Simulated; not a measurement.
# AsCl₃GaH₃: single points with varied inputs, part 2 of 2

Gaussian basis; the settings change from run to run. The steps go on from the part before.

### Step 7. r2SCAN50/def2-SVPD

This run has atoms shaken by 0.15 Å, density fitting with def2-universal-jkfit, D3(BJ) with three-body dispersion.

Input file in.yaml:

```yaml
crystal:
  periodic: [false, false, false]
  atoms:
    - {symbol: Cl, position_ang: [-0.524631, -2.196405, 1.559511]}
    - {symbol: Ga, position_ang: [0.290306, -1.262358, 0.193633]}
    - {symbol: Cl, position_ang: [2.474054, -0.986961, 0.269171]}
    - {symbol: Cl, position_ang: [0.020360, -2.151267, -1.841891]}
    - {symbol: As, position_ang: [-0.409163, 1.135067, -0.175470]}
    - {symbol: H, position_ang: [-1.076198, 1.761146, 0.863606]}
    - {symbol: H, position_ang: [0.713884, 2.374108, -0.075681]}
    - {symbol: H, position_ang: [-1.109245, 1.582765, -1.579846]}
basis:
  gaussian: {orbitals: def2-SVPD, fitting: {mean_field: def2-universal-jkfit}}
hamiltonian: {xc: {name: r2SCAN50}, dispersion: d3bjatm}
output: {forces: true}
```

On the command line:

```sh
$ dft run in.yaml --threads 4 --pin off --events-out ev --progress --plain --max-ram 11315MiB
```

The program printed (excerpt; [...] marks lines left out):

```text
Functional definition: r2SCAN50
  name "r2SCAN50"
  cite "Bursch, Neugebauer, Ehlert & Grimme, J. Chem. Phys. 156, 134105 (2022) doi:10.1063/5.0086040"
  cite "Furness, Kaplan, Ning, Perdew & Sun, J. Phys. Chem. Lett. 11, 8208 (2020) doi:10.1021/acs.jpclett.0c02405"
  cite "Furness, Kaplan, Ning, Perdew & Sun, J. Phys. Chem. Lett. 11, 9248 (2020) doi:10.1021/acs.jpclett.0c03077"
  parent r2scan
[...]
970 factors; integrals over basis functions are off by at most 4.3e-1 eV
[...]
mean field -150808.44762442 eV, -5542.1082285603 hartree, gradient 4.5e-5 eV, S^2 0.000000; 0 other end points of the search recorded, 0 dependent functions left out
[...]
reference -150808.44763531 eV, -5542.1082289604 hartree; 59, 59 occupied and 122, 122 virtual orbitals, 970 factors
Total energy: -150808.57133040 eV, -5542.1127746710 hartree
Atom 0 at    -0.524631    -2.196405     1.559511 Å, force    -4.317356    -4.342401     7.031836 eV/Å
Atom 1 at     0.290306    -1.262358     0.193633 Å, force     5.083762     3.516796    -7.880640 eV/Å
Atom 2 at     2.474054    -0.986961     0.269171 Å, force    -0.332708     0.248081     0.234334 eV/Å
Atom 3 at     0.020360    -2.151267    -1.841891 Å, force    -0.250576     0.516829     0.536809 eV/Å
Atom 4 at    -0.409163     1.135067    -0.175470 Å, force     2.611388     1.760228    -3.504909 eV/Å
Atom 5 at    -1.076198     1.761146     0.863606 Å, force    -2.183127     1.123723     1.941103 eV/Å
Atom 6 at     0.713884     2.374108    -0.075681 Å, force    -1.308265    -2.236052    -0.471817 eV/Å
Atom 7 at    -1.109245     1.582765    -1.579846 Å, force     0.696881    -0.587203     2.113285 eV/Å
Dipole moment:    -0.781393     1.339422     0.284320 e Å
```

Wall time 7.5 s (4 threads of Arm Neoverse V1, shared host); peak memory 0.55 GiB.

Largest force 10.016 eV/Å, dipole 7.57 D.

### Step 8. SPW92/STO-3G

Options: unrestricted orbitals, a point charge of 1.00 e beside it, relativity set to scalar.

Input file in.yaml:

```yaml
crystal:
  periodic: [false, false, false]
  atoms:
    - {symbol: Cl, position_ang: [-0.562334, -1.963931, 1.891773]}
    - {symbol: Ga, position_ang: [0.446564, -1.364392, 0.090323]}
    - {symbol: Cl, position_ang: [2.572355, -1.065585, 0.216914]}
    - {symbol: Cl, position_ang: [-0.319377, -2.142784, -1.761879]}
    - {symbol: As, position_ang: [-0.350047, 1.112392, -0.086344]}
    - {symbol: H, position_ang: [-1.278744, 1.642638, 0.970688]}
    - {symbol: H, position_ang: [0.693866, 2.194300, -0.062632]}
    - {symbol: H, position_ang: [-1.110085, 1.530162, -1.314645]}
basis:
  gaussian: {orbitals: STO-3G, point_charges: [{charge: 1.00, position_ang: [6.584, -0.665, 0.603]}]}
magnetization: {spin_polarized: true, initial_magnetization: 0}
hamiltonian: {xc: {name: SPW92}, pseudopotentials: {relativity: scalar}}
output: {forces: true}
```

The command is unchanged.

The program printed (excerpt; [...] marks lines left out):

```text
Functional definition: SPW92
  name "SPW92"
  cite "Dirac, Proc. Camb. Phil. Soc. 26, 376 (1930) doi:10.1017/S0305004100016108"
  cite "Slater, Phys. Rev. 81, 385 (1951) doi:10.1103/PhysRev.81.385"
  cite "Perdew & Wang, Phys. Rev. B 45, 13244 (1992) doi:10.1103/PhysRevB.45.13244"
[...]
697 factors; integrals over basis functions are off by at most 2.9e-5 eV
[...]
mean field -149828.27180704 eV, -5506.0874316585 hartree, gradient 7.5e-6 eV, S^2 0.000000; 3 other end points of the search recorded, 0 dependent functions left out
[...]
reference -149828.27183052 eV, -5506.0874325213 hartree; 59, 59 occupied and 7, 7 virtual orbitals, 697 factors
Total energy: -149828.27183052 eV, -5506.0874325213 hartree
Relativity: scalar
Atom 0 at    -0.562334    -1.963931     1.891773 Å, force     0.812130     0.698775    -1.481627 eV/Å
Atom 1 at     0.446564    -1.364392     0.090323 Å, force    -0.015965    -1.107812     0.049110 eV/Å
Atom 2 at     2.572355    -1.065585     0.216914 Å, force    -1.332760     0.062529    -0.083402 eV/Å
Atom 3 at    -0.319377    -2.142784    -1.761879 Å, force     0.613037     0.844060     1.504185 eV/Å
Atom 4 at    -0.350047     1.112392    -0.086344 Å, force    -0.223328     0.626139    -0.050059 eV/Å
Atom 5 at    -1.278744     1.642638     0.970688 Å, force     0.471861    -0.284920    -0.518803 eV/Å
Atom 6 at     0.693866     2.194300    -0.062632 Å, force    -0.554031    -0.535803    -0.014500 eV/Å
Atom 7 at    -1.110085     1.530162    -1.314645 Å, force     0.388838    -0.229177     0.608121 eV/Å
Dipole moment:    -0.729729     1.596072    -0.130440 e Å
```

Wall time 1.9 s (4 threads of Arm Neoverse V1, shared host).

Largest force 1.831 eV/Å, dipole 8.45 D, ⟨S²⟩ 0.000.

### Step 9. wB97/ANO-RCC-VTZP

Set apart from the defaults: the search for lower states set to off.

Edit in.yaml of step 8 so:

```diff
@@ -12,5 +12,4 @@
 basis:
-  gaussian: {orbitals: STO-3G, point_charges: [{charge: 1.00, position_ang: [6.584, -0.665, 0.603]}]}
-magnetization: {spin_polarized: true, initial_magnetization: 0}
-hamiltonian: {xc: {name: SPW92}, pseudopotentials: {relativity: scalar}}
-output: {forces: true}
+  gaussian: {orbitals: ANO-RCC-VTZP}
+hamiltonian: {xc: {name: wB97}}
+scf: {lower_state_search: off}
```

Same command.

The program printed (excerpt; [...] marks lines left out):

```text
Functional definition: wB97
  name "wB97"
  cite "Chai & Head-Gordon, J. Chem. Phys. 128, 084106 (2008) doi:10.1063/1.2834918"
  cite "Becke, J. Chem. Phys. 107, 8554 (1997) doi:10.1063/1.475007"
[...]
  # The coefficients of nought are those of the uniform gas.
[...]
      + integral(e_c_pw_opposite_spin*poly(b97_u_opposite, 1, cos1, cos2, cos3, cos4))
[...]
2048 factors; their error is unknown
546 factors; integrals over basis functions are off by at most 1.9e-5 eV
[...]
mean field -152165.34438492 eV, -5591.9732647708 hartree, gradient 7.9e-6 eV, S^2 0.000000; 0 other end points of the search recorded, 0 dependent functions left out
reference -152165.34436731 eV, -5591.9732641239 hartree; 59, 59 occupied and 171, 171 virtual orbitals, 2048 factors
Total energy: -152165.34436731 eV, -5591.9732641239 hartree
Relativity: scalar
Checks for a lower state left out: stability, starts, cluster_reference, orbital_swaps, neighbouring_geometries, increment
```

It took 13 s on 4 threads of Arm Neoverse V1, shared host; peak memory 0.83 GiB.

### Step 10. wB97/def2-TZVP

This run has unrestricted orbitals, atoms shaken by 0.03 Å, high accuracy.

Input file in.yaml:

```yaml
crystal:
  periodic: [false, false, false]
  atoms:
    - {symbol: Cl, position_ang: [-0.548691, -1.914332, 1.865480]}
    - {symbol: Ga, position_ang: [0.356296, -1.423028, 0.099330]}
    - {symbol: Cl, position_ang: [2.538289, -1.056864, 0.196443]}
    - {symbol: Cl, position_ang: [-0.305783, -2.178234, -1.733955]}
    - {symbol: As, position_ang: [-0.312771, 1.121024, -0.127560]}
    - {symbol: H, position_ang: [-1.242401, 1.615545, 0.988139]}
    - {symbol: H, position_ang: [0.702653, 2.169957, -0.028822]}
    - {symbol: H, position_ang: [-1.067178, 1.554336, -1.304987]}
basis:
  gaussian: {orbitals: def2-TZVP}
magnetization: {spin_polarized: true, initial_magnetization: 0}
hamiltonian: {xc: {name: wB97}}
accuracy: high
```

The command is unchanged.

The program printed (excerpt; [...] marks lines left out):

```text
Functional definition: wB97
  name "wB97"
  cite "Chai & Head-Gordon, J. Chem. Phys. 128, 084106 (2008) doi:10.1063/1.2834918"
  cite "Becke, J. Chem. Phys. 107, 8554 (1997) doi:10.1063/1.475007"
[...]
  # The coefficients of nought are those of the uniform gas.
[...]
      + integral(e_c_pw_opposite_spin*poly(b97_u_opposite, 1, cos1, cos2, cos3, cos4))
3674 factors; integrals over basis functions are off by at most 2.9e-8 eV
808 factors; integrals over basis functions are off by at most 9.6e-9 eV
[...]
mean field -150850.10087553 eV, -5543.6389573049 hartree, gradient 2.0e-8 eV, S^2 0.000000; 0 other end points of the search recorded, 0 dependent functions left out
reference -150850.10087448 eV, -5543.6389572664 hartree; 59, 59 occupied and 166, 166 virtual orbitals, 3674 factors
Total energy: -150850.10087448 eV, -5543.6389572664 hartree
```

Run time: 64 s. Hardware: 4 threads of Arm Neoverse V1, shared host; peak memory 2.4 GiB.

⟨S²⟩ 0.000.

### Step 11. The runs in one table

```tsv
level	charge	multiplicity	geometry	functions	energy (eV)	time
CAM-B3LYP/def2-TZVP	0	1	relaxed	225	-150850.011	8.5 s
LC-wPBE/def2-TZVP	0	1	relaxed	225	-150816.967	4.8 s
wB97/cc-pVTZ	0	1	relaxed	230	-150852.885	9.5 s
r2SCAN0/cc-pVTZ-DK	0	1	shaken	230	-152143.771	24 s
r2SCANh/def2-TZVPD	0	1	relaxed, point charge	273	-150839.754	36 s
r2SCAN50/def2-SVPD	0	1	shaken	181	-150808.571	7.5 s
SPW92/STO-3G	0	1	relaxed, point charge	66	-149828.272	1.9 s
wB97/ANO-RCC-VTZP	0	1	relaxed	230	-152165.344	13 s
wB97/def2-TZVP	0	1	shaken	225	-150850.101	64 s
```

### Step 12. Summary of results

This closing draws on all 2 parts.

| quantity | value |
| --- | --- |
| runs | 9 |
| quickest | SPW92/STO-3G, 1.9 s |
| slowest | wB97/def2-TZVP, 64 s |
| spread of total energies, same state and geometry | 1348.4 eV |
| dipole, same state and geometry | 5.78 to 5.98 D |

In words: wB97/def2-TZVP took 35 times as long as SPW92/STO-3G. The jobs differ in tasks and options as well as level. The totals spread over 1348 eV; they can't be compared across methods or bases. Some of these runs are scalar-relativistic and others not, which shifts the totals of all-electron atoms past neon by several eV an atom and more; core potentials, where a basis has them, take the core out of the total altogether. At the PBE0-D4/def2-TZVP geometry and in the same state, the sound runs without point charges leave forces up to 0.30 eV/Å (LC-wPBE/def2-TZVP), against 21.0 eV/Å where the atoms were moved.
